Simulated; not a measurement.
# In2O3: Ti on a In site, part 2 of 4

Aim: put Ti on a In site into a supercell of In2O3 (R-3c host), relax it, and see where its spin, its levels and any extra charge sit.

DFT PBE, scalar-relativistic, plane waves, PAW. The steps go on from the part before.

### 3 Relaxing the defect cell

Atoms within 3.2 Å of the site are nudged at random by about 0.03 Å, and the nearest get small starting moments, so that symmetry and spin can break.

Contents of input.yaml:

```yaml
crystal:
  lattice:
    - [-5.487, -3.167921, 4.836667]
    - [5.487, -3.167921, 4.836667]
    - [0.0, 6.335842, 4.836667]
  atoms:
    - { symbol: Ti, position: [0.3639754694, 0.3626517396, 0.3541904994], spin: 0.5 }
    - { symbol: In, position: [0.85731, 0.85731, 0.35731] }
    - { symbol: In, position: [0.85731, 0.35731, 0.85731] }
    - { symbol: In, position: [0.35731, 0.85731, 0.85731] }
    - { symbol: In, position: [0.1423704173, 0.1379206964, 0.1413710017] }
    - { symbol: In, position: [0.64269, 0.64269, 0.14269] }
    - { symbol: In, position: [0.64269, 0.14269, 0.64269] }
    - { symbol: In, position: [0.14269, 0.64269, 0.64269] }
    - { symbol: In, position: [0.64269, 0.64269, 0.64269] }
    - { symbol: In, position: [0.14269, 0.14269, 0.64269] }
    - { symbol: In, position: [0.14269, 0.64269, 0.14269] }
    - { symbol: In, position: [0.64269, 0.14269, 0.14269] }
    - { symbol: In, position: [0.85731, 0.85731, 0.85731] }
    - { symbol: In, position: [0.35731, 0.35731, 0.85731] }
    - { symbol: In, position: [0.35731, 0.85731, 0.35731] }
    - { symbol: In, position: [0.85731, 0.35731, 0.35731] }
    - { symbol: O, position: [0.601, 0.399, 0.75] }
    - { symbol: O, position: [0.101, 0.899, 0.75] }
    - { symbol: O, position: [0.1016293531, 0.395768341, 0.2473159777] }
    - { symbol: O, position: [0.601, 0.899, 0.25] }
    - { symbol: O, position: [0.75, 0.601, 0.399] }
    - { symbol: O, position: [0.2485901404, 0.1057788297, 0.3976550921] }
    - { symbol: O, position: [0.25, 0.601, 0.899] }
    - { symbol: O, position: [0.75, 0.101, 0.899] }
    - { symbol: O, position: [0.399, 0.75, 0.601] }
    - { symbol: O, position: [0.899, 0.25, 0.601] }
    - { symbol: O, position: [0.899, 0.75, 0.101] }
    - { symbol: O, position: [0.4006747365, 0.2474619913, 0.1098333859] }
    - { symbol: O, position: [0.3979396394, 0.5972999732, 0.2452548287], spin: 0.5 }
    - { symbol: O, position: [0.899, 0.101, 0.25] }
    - { symbol: O, position: [0.899, 0.601, 0.75] }
    - { symbol: O, position: [0.399, 0.101, 0.75] }
    - { symbol: O, position: [0.2498000525, 0.3990324044, 0.6010253697], spin: 0.5 }
    - { symbol: O, position: [0.75, 0.899, 0.601] }
    - { symbol: O, position: [0.75, 0.399, 0.101] }
    - { symbol: O, position: [0.25, 0.899, 0.101] }
    - { symbol: O, position: [0.6019351213, 0.2477461007, 0.3989092192], spin: 0.5 }
    - { symbol: O, position: [0.101, 0.75, 0.399] }
    - { symbol: O, position: [0.101, 0.25, 0.899] }
    - { symbol: O, position: [0.601, 0.75, 0.899] }
magnetization:
  spin_polarized: true
basis:
  ecutwfc: 420
  fft_grid_basis: typed
kpoints:
  mp_grid: { grid: [3, 3, 3] }
hamiltonian:
  xc: pbe
  pseudopotentials: { kind: paw }
scf:
  occupations: { method: gaussian, width: 0.05 }
output:
  forces: true
  stress: false
  eigenvalues: false
  bader: false
  write_density: false
  volumetric_format: npy
  populations: true
relax:
  adjacent_minimum: "off"
  max_steps: 30
  f_tol: 0.05
```

Launch:

```console
> dft run input.yaml --threads 4 --pin off --max-ram 10240MiB --backend cpu --events-out ev --progress --plain --runs-dir out
```

The log of the run:

```text
settings of this run that can trade accuracy for cost: output.eigenvalues: false. Do not mix this run's numbers with those of runs without the same settings; the input reference describes each key
Warning: RAYON_NUM_THREADS=4 ignored (pool sized by the plan → 4); use --threads N
Engine: dft, x86_64-unknown-linux-gnu
Pseudopotentials: kind: paw
Pseudopotential: Ti, paw, valence charge 12, recommended cutoff 420 eV (normal), Ti.paw
Pseudopotential: In, paw, valence charge 13, recommended cutoff 420 eV (normal), In.paw
Pseudopotential: O, paw, valence charge 6, recommended cutoff 420 eV (normal), O.paw
Functional definition: PBE
  parameter kappa = 0.804
  parameter beta = 0.06672455060314922
  exchange = pbe_x(kappa = kappa, mu = beta*pi^2/3)
  correlation = pbe_c(beta = beta)
Crystal: 40 atoms, lattice volume = 504.437 Å³
Basis set: ecut = 420 eV, 9899 PW (Γ), exchange–correlation on 108×108×108 points (8 copies of the dense FFT grid, shifted against one another)
Bands: 217, of which v1, the nominal top of the filled ones, is band 176 counted from 1 (175 counted from 0)
Symmetry: 1 space group operations
Space group: P1 (ITA 1), of the structure as read, at distance tolerance 8.0e-5 Å
Magnetic group: BNS 1.1 (UNI 1), of the structure as read, at distance tolerance 8.0e-5 Å
k-points: 14 of 27 (time reversal used)
Non-local potential: Ti, projectors of the file, l = 0: 3, l = 1: 2, l = 2: 3, l = 3: 1
Non-local potential: In, projectors of the file, l = 0: 2, l = 1: 2, l = 2: 2, l = 3: 2
Non-local potential: O, projectors of the file, l = 0: 2, l = 1: 2, l = 2: 1
PAW form: soft (Blöchl's): semilocal exchange-correlation on the pseudo side does not see the compensation charge
PAW one-centre angular grid: Ti, 590 points (default); XC on 64 Gauss nodes
PAW one-centre angular grid: In, 590 points (default); XC on 64 Gauss nodes
PAW one-centre angular grid: O, 110 points (default); XC on 64 Gauss nodes
Initial density: superposition of atomic densities (chi_scale 0.1, normalization cell, long waves kept (reshape's long-wave potential 0.02 eV rms))
Starting moments: Σ|m| = 2 μB on 4 of 40 sites
Initial wavefunctions: pseudopotential atomic-orbital guess
Functional: x = pbe(κ = 0.804, μ = 0.2195149727645171), c = pbe(β = 0.06672455060314922)
SCF iter   1: F=—  HF=-100090.355346 eV  |F-HF|=—  |Δ(HF+E_count)|=         —  Δρ=3.93e-2 (↑3.93e-2 ↓3.57e-2)  dr2=2.00e1  dr2_m=4.08e-1  M=0.481 μB ∫|m|=0.787 μB  β_m=0.30  ethr=3.10e-3  ⟨swp⟩=5.4  Hψ=24354  notcnv=0  defer=432
Mixer restart at iter 1: flushing history
preconditioner: auto → Kerker (q_TF=auto, 2.568 Å⁻¹)  [metal: Δε(μ)=0.016 eV  Ē_g=16.251 eV  σ=0.050 eV  W_gap=0.17  n_scr=152 (ndim 8)  ℏωp=30.6 eV  f_vac=0.000  D(μ)=11.68/eV (n_scr^D=80)]
spin=Collinear: Kerker preconditioning applied to the charge; magnetization (m = ρ↑ − ρ↓) channel mixes plain (no charge-response kernel on spin).
SCF iter   2: F=—  HF=-100088.374228 eV  |F-HF|=—  |Δ(HF+E_count)|=    1.98e0  Δρ=2.67e-2 (↑2.67e-2 ↓2.57e-2)  dr2=9.49e0  dr2_m=2.48e-1  M=0.481 μB ∫|m|=0.730 μB  β_m=0.60  ethr=3.10e-3  ⟨swp⟩=2.0  Hψ=7168  notcnv=0  defer=962
SCF iter   3: F=—  HF=-100089.388768 eV  |F-HF|=—  |Δ(HF+E_count)|=    1.01e0  Δρ=7.11e-3 (↑5.84e-3 ↓7.11e-3)  dr2=9.65e-1  dr2_m=2.17e-2  M=0.502 μB ∫|m|=0.617 μB  β_m=0.75  ethr=2.70e-3  ⟨swp⟩=2.1  Hψ=10394  notcnv=0  defer=962
SCF iter   4: F=—  HF=-100089.579040 eV  |F-HF|=—  |Δ(HF+E_count)|=   1.90e-1  Δρ=3.30e-3 (↑3.30e-3 ↓2.93e-3)  dr2=2.12e-1  dr2_m=4.48e-3  M=0.579 μB ∫|m|=0.649 μB  β_m=0.85  ethr=2.75e-4  ⟨swp⟩=2.5  Hψ=11319  notcnv=0  defer=962
SCF iter   5: F=—  HF=-100089.609334 eV  |F-HF|=—  |Δ(HF+E_count)|=         —  Δρ=1.67e-3 (↑1.67e-3 ↓1.46e-3)  dr2=7.07e-2  dr2_m=2.10e-3  M=0.625 μB ∫|m|=0.725 μB  β_m=0.85  ethr=6.05e-5  ⟨swp⟩=2.3  Hψ=11212  notcnv=0  defer=975
Mixer restart at iter 5: flushing history
SCF iter   6: F=—  HF=-100089.613132 eV  |F-HF|=—  |Δ(HF+E_count)|=   3.80e-3  Δρ=9.85e-4 (↑9.85e-4 ↓9.31e-4)  dr2=3.10e-2  dr2_m=5.96e-5  M=0.621 μB ∫|m|=0.729 μB  β_m=0.91  ethr=2.01e-5  ⟨swp⟩=2.0  Hψ=8141  notcnv=0  defer=971
SCF iter   7: F=—  HF=-100089.616023 eV  |F-HF|=—  |Δ(HF+E_count)|=   2.89e-3  Δρ=9.17e-4 (↑9.17e-4 ↓7.61e-4)  dr2=1.50e-2  dr2_m=4.52e-4  M=0.589 μB ∫|m|=0.704 μB  β_m=0.88  ethr=8.84e-6  ⟨swp⟩=2.0  Hψ=8092  notcnv=0  defer=975
SCF iter   8: F=—  HF=-100089.617141 eV  |F-HF|=—  |Δ(HF+E_count)|=   1.12e-3  Δρ=5.83e-4 (↑5.83e-4 ↓2.47e-4)  dr2=2.89e-3  dr2_m=4.33e-4  M=0.562 μB ∫|m|=0.683 μB  β_m=0.94  ethr=4.27e-6  ⟨swp⟩=2.1  Hψ=11334  notcnv=0  defer=977
SCF iter   9: F=—  HF=-100089.617405 eV  |F-HF|=—  |Δ(HF+E_count)|=   2.64e-4  Δρ=2.86e-4 (↑2.86e-4 ↓2.57e-4)  dr2=1.44e-3  dr2_m=2.18e-5  M=0.567 μB ∫|m|=0.685 μB  β_m=0.86  ethr=8.23e-7  ⟨swp⟩=2.0  Hψ=11126  notcnv=0  defer=977
SCF iter  10: F=—  HF=-100089.617419 eV  |F-HF|=—  |Δ(HF+E_count)|=   1.47e-5  Δρ=2.06e-4 (↑2.06e-4 ↓8.54e-5)  dr2=2.64e-4  dr2_m=5.56e-5  M=0.567 μB ∫|m|=0.685 μB  β_m=0.93  ethr=4.09e-7  ⟨swp⟩=2.0  Hψ=9576  notcnv=0  defer=977
SCF iter  11: F=—  HF=-100089.617528 eV  |F-HF|=—  |Δ(HF+E_count)|=   1.09e-4  Δρ=9.97e-5 (↑9.97e-5 ↓5.29e-5)  dr2=8.28e-5  dr2_m=8.44e-6  M=0.569 μB ∫|m|=0.687 μB  β_m=0.97  ethr=7.53e-8  ⟨swp⟩=2.0  Hψ=10998  notcnv=0  defer=977
SCF iter  12: F=—  HF=-100089.617560 eV  |F-HF|=—  |Δ(HF+E_count)|=   3.16e-5  Δρ=7.13e-5 (↑7.13e-5 ↓3.35e-5)  dr2=3.70e-5  dr2_m=4.66e-6  M=0.569 μB ∫|m|=0.687 μB  β_m=0.98  ethr=2.36e-8  ⟨swp⟩=2.0  Hψ=10997  notcnv=0  defer=977
SCF iter  13: F=—  HF=-100089.617576 eV  |F-HF|=—  |Δ(HF+E_count)|=   1.56e-5  Δρ=5.81e-5 (↑5.81e-5 ↓3.21e-5)  dr2=2.42e-5  dr2_m=2.79e-6  M=0.568 μB ∫|m|=0.687 μB  β_m=0.99  ethr=1.05e-8  ⟨swp⟩=2.0  Hψ=10998  notcnv=0  defer=977
SCF iter  14: F=—  HF=-100089.617582 eV  |F-HF|=—  |Δ(HF+E_count)|=   6.89e-6  Δρ=4.65e-5 (↑4.65e-5 ↓2.59e-5)  dr2=1.63e-5  dr2_m=1.72e-6  M=0.569 μB ∫|m|=0.687 μB  β_m=0.99  ethr=6.90e-9  ⟨swp⟩=1.0  Hψ=17185  notcnv=0
SCF iter  15: F=—  HF=-100089.617590 eV  |F-HF|=—  |Δ(HF+E_count)|=   7.52e-6  Δρ=8.80e-5 (↑8.80e-5 ↓2.28e-5)  dr2=9.00e-5  dr2_m=7.31e-6  M=0.573 μB ∫|m|=0.690 μB  β_m=0.99  ethr=4.64e-9  ⟨swp⟩=3.0  Hψ=15967  notcnv=0
SCF iter  16: F=—  HF=-100089.617589 eV  |F-HF|=—  |Δ(HF+E_count)|=   1.30e-6  Δρ=3.56e-5 (↑3.56e-5 ↓1.22e-5)  dr2=1.07e-5  dr2_m=1.34e-6  M=0.568 μB ∫|m|=0.687 μB  β_m=1.00  ethr=4.64e-9  ⟨swp⟩=1.0  Hψ=17097  notcnv=0
SCF iter  17: F=-100089.617586 eV  HF=-100089.617589 eV  |F-HF|=2.75e-6  |Δ(HF+E_count)|=   2.84e-7  Δρ=1.85e-5 (↑1.85e-5 ↓5.96e-6)  dr2=3.44e-6  dr2_m=3.48e-7  M=0.568 μB ∫|m|=0.687 μB  ethr=3.05e-9  ⟨swp⟩=3.0  Hψ=11165  notcnv=0
SCF 1 converged in 17 iterations: F = -100089.617586 eV  dr2 = 3.44e-6
relax step   1: F+E_penalty+E_count = -100089.61758618 eV  Δ(F+E_penalty+E_count) = +0.000e0 eV  max|allowed force component| = 2.004e0 eV/Å  Δτ_max = 0.0000 Å  (17 SCF iters, dr2 threshold 6.25e-5 eV, accepted)
[... 21 lines left out ...]
relax step   2: F+E_penalty+E_count = -100090.47638102 eV  Δ(F+E_penalty+E_count) = -8.588e-1 eV  max|allowed force component| = 9.875e-1 eV/Å  Δτ_max = 0.1483 Å  (13 SCF iters, dr2 threshold 1.00e-4 eV, accepted)
[... 13 lines left out ...]
relax step   3: F+E_penalty+E_count = -100090.71543561 eV  Δ(F+E_penalty+E_count) = -2.391e-1 eV  max|allowed force component| = 4.624e-1 eV/Å  Δτ_max = 0.1141 Å  (9 SCF iters, dr2 threshold 6.10e-5 eV, accepted)
[... 10 lines left out ...]
relax step   4: F+E_penalty+E_count = -100090.78947068 eV  Δ(F+E_penalty+E_count) = -7.404e-2 eV  max|allowed force component| = 1.117e-1 eV/Å  Δτ_max = 0.0675 Å  (6 SCF iters, dr2 threshold 4.69e-5 eV, accepted)
[... 13 lines left out ...]
relax step   5: F+E_penalty+E_count = -100090.79313459 eV  Δ(F+E_penalty+E_count) = -3.664e-3 eV  max|allowed force component| = 2.132e-2 eV/Å  Δτ_max = 0.0216 Å  (9 SCF iters, accepted)
SCF converged after 9 iterations
Magnetization: 0.0000 μB (175.5000 up, 175.5000 down)
Absolute magnetization: 0.0000 μB (∫|ρ↑−ρ↓|, with the PAW one-centre terms)
Spin contamination: 0.0000 ħ² per cell (⟨S²⟩ above its minimum at these occupations)
Per-site moments (μB) at R_I (Å): [(2.2241182010768347e-9, 0.7788720136426576), (6.541190974203412e-11, 0.875501304397216), (8.994131861617958e-11, 0.8755733283698302), (6.954453053880536e-11, 0.8755503362248137), (9.397176485576063e-11, 0.8834333421524293), (1.5357522819996415e-10, 0.8741738466604168), (6.833801517777133e-11, 0.8741966009954022), (-2.8447478166721148e-11, 0.8742466739041738), (6.597300163950569e-11, 0.8755220949715045), (3.5070735015379258e-12, 0.8740204949906022), (8.358018230810057e-11, 0.8739334385525932), (-1.0483146263908113e-10, 0.8739163678629577), (3.781157817825056e-11, 0.8782629135386071), (1.003431978520718e-10, 0.86946253597631), (8.747137149792527e-11, 0.8694679246222509), (2.074914214214855e-11, 0.8694541004455374), (6.450949910392402e-10, 0.8700070363728559), (6.394693890905882e-10, 0.8740204949906022), (-2.440591142781059e-10, 0.8765210948209616), (3.714511875659817e-10, 0.8694679246222509), (4.732454555983259e-10, 0.8699796320873858), (-1.3662570178765709e-9, 0.8765033873860897), (3.435517867507326e-10, 0.86946253597631), (4.791537223197866e-10, 0.8739163678629577), (5.028036509515364e-10, 0.8699869135567814), (-3.79020026117485e-10, 0.8694541004455374), (3.159570268041347e-10, 0.8739334385525932), (-9.884206100046385e-11, 0.8766980440004911), (-5.36563284758449e-9, 0.7788720136426576), (-5.843468186255632e-10, 0.8792809695813897), (-1.641959336429725e-10, 0.8742466739041738), (1.5554480711542034e-10, 0.8771323188504359), (1.977678822808338e-9, 0.779073634305093), (-2.4409846087918027e-10, 0.8741966009954022), (4.658958225947851e-10, 0.877148152358689), (1.6425802049476503e-9, 0.8792513566164666), (7.320639677616366e-9, 0.7789322892234439), (-4.5309503885577274e-10, 0.8770808366877535), (-2.639529036623095e-10, 0.879276438680063), (3.756152866257548e-10, 0.8741738466604168)]
Free energy (F): -100090.793135 eV
Harris-Foulkes:  -100090.793135 eV  (|F-HF|=2.18e-8)
Internal energy: -100090.789638 eV  (E = F + TS)
E sigma→0 (E₀):  -100090.791386 eV
Entropy (-TS):   -0.003497 eV (-0.087 meV/atom)
Fermi energy:    11.850587 eV
--- Per-component energies (eV) ---
  E_band       = -65.362074
  E_kinetic    = 8165.961810
  E_local      = -23394.807862  (includes V_loc(G=0)·N_el)
  E_nonlocal   = 6726.327205
  E_hartree    = 8998.124490
  E_xc         = -5081.664511
  E_vxc        = -3856.600975  (∫ρ·V_xc dr)
  E_paw        = -67248.668974  (= ΣΔE_a)
  E_vpaw       = -5702.553406  (= ΣTr[D̂ρ^β])
  E_aug_tail   = 0.058122  (compensation charges beyond the density's cutoff)
  E_ewald      = -28256.119919
  E_smearing   = -0.003497  (= −TS)
  E_closure    = -0.000000  (closes the sum)
  Σ components = -100090.793135   (vs F -100090.793135, Δ=0.00e0)
--- Forces (eV/Å), atoms counted from 1 ---
  atom   1  Ti     0.00442313     0.00383174     0.00342894
  atom   2  In    -0.00472952     0.00257986    -0.00407093
  atom   3  In     0.00985902     0.00344840     0.00091255
  atom   4  In    -0.00700773    -0.00413865    -0.00152460
  atom   5  In    -0.00114859    -0.00451289    -0.00097065
  atom   6  In     0.00945177     0.00826279    -0.00388191
  atom   7  In     0.00766955    -0.01185143     0.00085474
  atom   8  In    -0.01482752     0.00832938     0.00078840
  atom   9  In    -0.00090201     0.00420847    -0.00260092
  atom  10  In     0.00448889    -0.00936072     0.00158513
  atom  11  In    -0.01230364    -0.00535888    -0.00118959
  atom  12  In     0.01026018     0.00529232    -0.00047060
  atom  13  In     0.00031716     0.00558824    -0.00615022
  atom  14  In    -0.00405956    -0.00988567     0.00326829
  atom  15  In    -0.00759976     0.00700644     0.00247628
  atom  16  In     0.00961469    -0.00394830     0.00015865
  atom  17  O      0.00358610    -0.00049016     0.00060679
  atom  18  O     -0.00034463     0.00124574     0.00130023
  atom  19  O      0.01128260     0.00525728    -0.00628380
  atom  20  O     -0.00425233     0.00027344    -0.00333280
  atom  21  O     -0.00305247     0.00503923     0.00415370
  atom  22  O     -0.00887389     0.00710147    -0.00953245
  atom  23  O      0.00380695    -0.00148385    -0.00497931
  atom  24  O     -0.00355414    -0.00466856     0.00235755
  atom  25  O     -0.00118739    -0.00545593     0.00420691
  atom  26  O     -0.00035865     0.00281611    -0.00649721
  atom  27  O      0.00483929    -0.00050197     0.00503046
  atom  28  O     -0.00610830    -0.00986207    -0.00895275
  atom  29  O      0.00890052    -0.01691000     0.00665444
  atom  30  O     -0.00463731    -0.00025787    -0.00301705
  atom  31  O     -0.00157098    -0.00015952     0.00148429
  atom  32  O     -0.00121390     0.00507223     0.00612357
  atom  33  O      0.01083765     0.01740170     0.00287027
  atom  34  O      0.00089511    -0.00517617     0.00361855
  atom  35  O     -0.00669252    -0.00322916     0.00604947
  atom  36  O      0.00513006     0.00079625    -0.00520007
  atom  37  O     -0.02131978     0.00372495     0.00503682
  atom  38  O      0.00857843    -0.00163685     0.00497615
  atom  39  O     -0.00034304     0.00399477    -0.00558398
  atom  40  O      0.00214506    -0.00238015     0.00629907
  max |Σ_I F_I| component: 2.41e-6 eV/Å
--- Relaxed structure (5 steps of the walk, 5 accepted, 0 SCFs on fresh bases) ---
  F+E_penalty+E_count = -100090.79313459 eV   max|allowed force component| = 2.132e-2 eV/Å
  atoms:
    - { symbol: Ti, position: [0.35618571623866097, 0.35577507620099047, 0.3557473186214999] }
    - { symbol: In, position: [0.858531471504069, 0.8572558660848995, 0.35895749524155307] }
    - { symbol: In, position: [0.8576148531327346, 0.3588428167086585, 0.8582601005498048] }
    - { symbol: In, position: [0.35916203479169023, 0.8582381642227579, 0.857288955259356] }
    - { symbol: In, position: [0.13984062208814899, 0.1395464147768829, 0.13965448161427665] }
    - { symbol: In, position: [0.6403222958495123, 0.6399399963133667, 0.1450997511253967] }
    - { symbol: In, position: [0.6402721836335771, 0.14503786116169737, 0.64003229683894] }
    - { symbol: In, position: [0.14540775626626185, 0.6399671989386648, 0.6399244365527386] }
    - { symbol: In, position: [0.6417115182081276, 0.6413853770881048, 0.6414361080805167] }
    - { symbol: In, position: [0.14193703316858547, 0.14126216603556296, 0.6403136640889996] }
    - { symbol: In, position: [0.14151015581373605, 0.6402540188201489, 0.14165085046022954] }
    - { symbol: In, position: [0.6406150848933863, 0.1415383316979567, 0.1412953815514961] }
    - { symbol: In, position: [0.8577072036396592, 0.8573470961014149, 0.8573569715523048] }
    - { symbol: In, position: [0.36106335625166974, 0.3558314052528706, 0.8637614217590519] }
    - { symbol: In, position: [0.35612273445859066, 0.8637117571119041, 0.3607721930565689] }
    - { symbol: In, position: [0.863994429066552, 0.3607348743845938, 0.35591656086060175] }
    - { symbol: O, position: [0.6018286113810293, 0.39765363793723796, 0.7517193460556214] }
    - { symbol: O, position: [0.1033865806438834, 0.8974800050889351, 0.7498343692522309] }
    - { symbol: O, position: [0.11300594465035516, 0.3944872711384383, 0.2525528314400953] }
    - { symbol: O, position: [0.5994483317895656, 0.8964888628459292, 0.2513704127558735] }
    - { symbol: O, position: [0.7519493617401035, 0.6014998456875733, 0.3976887584965786] }
    - { symbol: O, position: [0.2528931348336322, 0.11273411786076226, 0.39457802605788117] }
    - { symbol: O, position: [0.2516425418748699, 0.5991472449661556, 0.8965409120835399] }
    - { symbol: O, position: [0.7501011952005961, 0.10301114707099346, 0.897530216836476] }
    - { symbol: O, position: [0.3979672118981553, 0.7516055295606421, 0.6014997312654937] }
    - { symbol: O, position: [0.8968352534587576, 0.2513376797127014, 0.5992287312123402] }
    - { symbol: O, position: [0.8977678221866294, 0.749784657268658, 0.103065683268526] }
    - { symbol: O, position: [0.39484647472504025, 0.25258335220209044, 0.11278901720589152] }
    - { symbol: O, position: [0.3988106043818892, 0.5734622007020402, 0.26388570360804386] }
    - { symbol: O, position: [0.8939671326294054, 0.10498342822533796, 0.2536553520859407] }
    - { symbol: O, position: [0.9004813898100272, 0.601486654347009, 0.7467253900604379] }
    - { symbol: O, position: [0.39643498336025446, 0.10529299033835188, 0.7514730591056948] }
    - { symbol: O, position: [0.2643041426482239, 0.398517669976465, 0.5734677568774758] }
    - { symbol: O, position: [0.7469675870058805, 0.9000840206455225, 0.6015731184089019] }
    - { symbol: O, position: [0.7517439282404597, 0.3960959022519785, 0.10532321156840718] }
    - { symbol: O, position: [0.25393971561278394, 0.8936989072727854, 0.10503182331515581] }
    - { symbol: O, position: [0.5738718390413806, 0.26395538842000255, 0.39853125737344886] }
    - { symbol: O, position: [0.10561933945862101, 0.7514174352528106, 0.3961169162037118] }
    - { symbol: O, position: [0.10534831807377298, 0.2535842050098895, 0.8937454042970541] }
    - { symbol: O, position: [0.6017550362497214, 0.7465995016172147, 0.9001603583518433] }
--- Löwdin populations: 40 sites ---
  site symbol       q [e]    m [muB]
     0     Ti     10.5639     0.0000
     1     In     11.8491     0.0000
     2     In     11.8491     0.0000
     3     In     11.8490     0.0000
     4     In     11.8626     0.0000
     5     In     11.8535     0.0000
     6     In     11.8536     0.0000
     7     In     11.8536    -0.0000
     8     In     11.8436     0.0000
     9     In     11.8620    -0.0000
    10     In     11.8620     0.0000
    11     In     11.8620    -0.0000
    12     In     11.8504     0.0000
    13     In     11.8547     0.0000
    14     In     11.8548     0.0000
    15     In     11.8548     0.0000
    16      O      6.7385     0.0000
    17      O      6.7441     0.0000
    18      O      6.7449     0.0000
    19      O      6.7377     0.0000
    20      O      6.7385     0.0000
    21      O      6.7448    -0.0000
    22      O      6.7377     0.0000
    23      O      6.7441     0.0000
    24      O      6.7385     0.0000
    25      O      6.7377    -0.0000
    26      O      6.7441     0.0000
    27      O      6.7447     0.0000
    28      O      6.6733    -0.0000
    29      O      6.7374    -0.0000
    30      O      6.7390    -0.0000
    31      O      6.7400     0.0000
    32      O      6.6735     0.0000
    33      O      6.7389    -0.0000
    34      O      6.7400     0.0000
    35      O      6.7374     0.0000
    36      O      6.6733     0.0000
    37      O      6.7400    -0.0000
    38      O      6.7374    -0.0000
    39      O      6.7390     0.0000
  spilling = 0.003010 (of n_electrons = 351.000000)
settings of this run that can trade accuracy for cost: output.eigenvalues: false. Do not mix this run's numbers with those of runs without the same settings; the input reference describes each key
```

It took 6.9 min on 4 threads of Intel Xeon 6975P-C (Granite Rapids), shared host; peak memory 3.6 GiB.

| step | energy from step 1 (eV) | largest force component (eV/Å) |
| --- | --- | --- |
| 1 | 0.000 | 2.004 |
| 2 | -0.859 | 0.988 |
| 3 | -1.098 | 0.462 |
| 4 | -1.172 | 0.112 |
| 5 | -1.176 | 0.021 |

(Part 2 of 4 ends here.)
